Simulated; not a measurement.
**C₈H₇N: one species, many methods**

How much do the methods differ for C₈H₇N? The plan is to run it at one geometry with functionals of several rungs and with coupled cluster. The yardstick is the atomisation energy at the CCSD(T) limit.

Computed with an electronic-structure code, Gaussian basis. Level: functionals in def2-TZVPP, the program's frozen cores in correlated methods.

Plan: LDA (SPW92), PBE-D4, revPBE-D4, BLYP-D4, r2SCAN-D4, B97M-V, PBE0-D4, B3LYP-D4, r2SCANh-D4, r2SCAN0-D4, HSE06-D4, BHLYP-D4, CAM-B3LYP-D4, LC-ωPBE, ωB97X-V, ωB97M-V, B2PLYP, PBE-QIDH; CCSD(T)/def2-SVP; CCSD(T)/def2-TZVPP; MP2/def2-QZVPP; extrapolation to the limit; RPA on PBE.

**1. The relaxed structure**

The geometry comes from an earlier relaxation with PBE0-D4 in a triple-zeta def2 set; it is a stationary point, not always the lowest conformer.

SMILES `c1ccc2[nH]ccc2c1`, 16 atoms, charge 0, spin multiplicity 1.

Atoms are counted from 1 here; the program's logs count them from 0.

Bond lengths: C1–C2 1.402 Å, C1–C9 1.379 Å, C1–H10 1.084 Å, C2–C3 1.380 Å, C2–H11 1.084 Å, C3–C4 1.391 Å, C3–H12 1.084 Å, C4–N5 1.369 Å, C4–C8 1.414 Å, N5–C6 1.371 Å, N5–H13 1.003 Å, C6–C7 1.363 Å, C6–H14 1.079 Å, C7–C8 1.428 Å, C7–H15 1.078 Å, C8–C9 1.398 Å, C9–H16 1.084 Å. Angles: C2–C1–C9 121.2°, C2–C1–H10 119.2°, C9–C1–H10 119.7°, C1–C2–C3 121.2°, C1–C2–H11 119.4°, C3–C2–H11 119.4°, C2–C3–C4 117.4°, C2–C3–H12 121.1°, C4–C3–H12 121.5°, C3–C4–N5 130.4°, C3–C4–C8 122.3°, N5–C4–C8 107.2°, C4–N5–C6 109.4°, C4–N5–H13 125.4°, C6–N5–H13 125.2°, N5–C6–C7 109.6°, N5–C6–H14 120.5°, C7–C6–H14 129.8° and more.

**2. LDA**

This LDA is Slater exchange with PW92 correlation.

Input file in.yaml:

```yaml
crystal:
  periodic: [false, false, false]
  atoms:
    - {symbol: C, position_ang: [0.424185, -1.415465, 1.622380]}
    - {symbol: C, position_ang: [1.515598, -1.392178, 0.742577]}
    - {symbol: C, position_ang: [1.516784, -0.582331, -0.375075]}
    - {symbol: C, position_ang: [0.394418, 0.208805, -0.594322]}
    - {symbol: N, position_ang: [0.115343, 1.095071, -1.599647]}
    - {symbol: C, position_ang: [-1.124164, 1.642578, -1.391889]}
    - {symbol: C, position_ang: [-1.668409, 1.124754, -0.255122]}
    - {symbol: C, position_ang: [-0.717549, 0.202087, 0.278594]}
    - {symbol: C, position_ang: [-0.687086, -0.629374, 1.401509]}
    - {symbol: H, position_ang: [0.459065, -2.064213, 2.489888]}
    - {symbol: H, position_ang: [2.374276, -2.021997, 0.944123]}
    - {symbol: H, position_ang: [2.362239, -0.566181, -1.053974]}
    - {symbol: H, position_ang: [0.721782, 1.311068, -2.368453]}
    - {symbol: H, position_ang: [-1.525334, 2.368824, -2.081681]}
    - {symbol: H, position_ang: [-2.635229, 1.373378, 0.152951]}
    - {symbol: H, position_ang: [-1.525918, -0.654827, 2.088141]}
basis:
  gaussian: {orbitals: def2-TZVPP}
hamiltonian: {xc: lda}
output: {orbitals: {seedname: orbitals}}
```

Command:

```
dft run in.yaml --threads 2 --pin off --events-out ev --progress --plain --max-ram 32768MiB --backend cuda --devices 0, --max-vram 18GiB
```

The runs that follow: PBE-D4 (GGA); revPBE-D4 (GGA); BLYP-D4 (GGA); r2SCAN-D4 (meta-GGA); B97M-V (meta-GGA); B3LYP-D4 (hybrid); r2SCANh-D4 (hybrid); r2SCAN0-D4 (hybrid); HSE06-D4 (hybrid); BHLYP-D4 (hybrid); CAM-B3LYP-D4 (range-separated); LC-ωPBE (range-separated); ωB97X-V (range-separated); ωB97M-V (range-separated); B2PLYP (double hybrid); PBE-QIDH (double hybrid); CCSD(T) in def2-SVP; CCSD(T) in def2-TZVPP; MP2 in def2-QZVPP; RPA on PBE orbitals.

Before running them: what should the planned runs give, taken together? Wanted: atomisation energy, CCSD(T)/CBS; farthest beyond LDA; mean size of error, GGA; mean size of error, meta-GGA; mean size of error, hybrid; mean size of error, range-separated; mean size of error, double hybrid; gap, smallest and largest; T1 diagnostic.

As calculated:

| quantity | value |
| --- | --- |
| atomisation energy, CCSD(T)/CBS | 7796.0 kJ/mol |
| functionals within 39.0 kJ/mol (0.5 %) | r2SCAN0-D4, B2PLYP |
| farthest beyond LDA | PBE-D4 (+378.2 kJ/mol) |
| mean size of error, GGA | 207.1 kJ/mol |
| mean size of error, meta-GGA | 87.1 kJ/mol |
| mean size of error, hybrid | 126.6 kJ/mol |
| mean size of error, range-separated | 63.0 kJ/mol |
| mean size of error, double hybrid | 52.7 kJ/mol |
| gap, smallest and largest | 3.83 eV (LDA (SPW92)), 10.02 eV (LC-ωPBE) |
| T1 diagnostic | 0.0113 |
| triples share of the correlation energy | 5.2 % |

In words: The LDA atomisation energy is off by 1345.4 kJ/mol (17 %): it overbinds. PBE-D4 is off by +378.2 kJ/mol. Double hybrids carry the basis error of their MP2 part in triple zeta, and no dispersion term here, so their miss is partly the set-up's. Taken by rung, double hybrid functionals do best (52.7 kJ/mol on average) and GGA ones worst beyond LDA (207.1 kJ/mol). The gap between the best rungs is small, so their order is not settled. The reference freezes the cores and leaves out relativity and excitations past (T), so misses under about 39.0 kJ/mol can't be ranked. Hartree-Fock recovers 73 % of the binding; the rest is correlation. CCSD(T) in def2-SVP is off by -277.5 kJ/mol, worse than the median functional, from the basis alone. Orbital gaps span 3.8 to 10.0 eV; exact exchange widens them. Against the measured enthalpy of formation, CCSD(T)/CBS is off by +42.6 kJ/mol and PBE-D4 by -335.6 kJ/mol. Left out at every level are anharmonicity, which would lower the calculated values a little, and the spin-orbit lowering of the C atoms, which would raise them a little; core-valence correlation, missing in the reference, would lower it. The restricted reference is unstable towards a spin-broken one.

**Sources of the measured values.**

CRC Handbook of Chemistry and Physics reports, for the gas of C8H7N at 298.15 K: enthalpy of formation 156.5 kJ/mol.

Timing: 23 of the runs behind this (inputs of 16 atoms) took 8.5 s to 5.3 min of wall time each (median 13 s), on one NVIDIA H100 GPU, with 2 threads of AMD EPYC 7R13. Among them: B3LYP-D4/def2-TZVPP single point, 8.5 s; PBE0-D4/def2-TZVPP single point, 11 s; BLYP-D4/def2-TZVPP single point, 11 s; CAM-B3LYP-D4/def2-TZVPP single point, 14 s; wB97M-V/def2-TZVPP single point, 17 s; PBE0-D4/def2-TZVP vibrational analysis, 5.3 min. The times give a sense of scale, and aren't a controlled comparison. The hosts and some GPUs were shared with other jobs. The program was a development build.
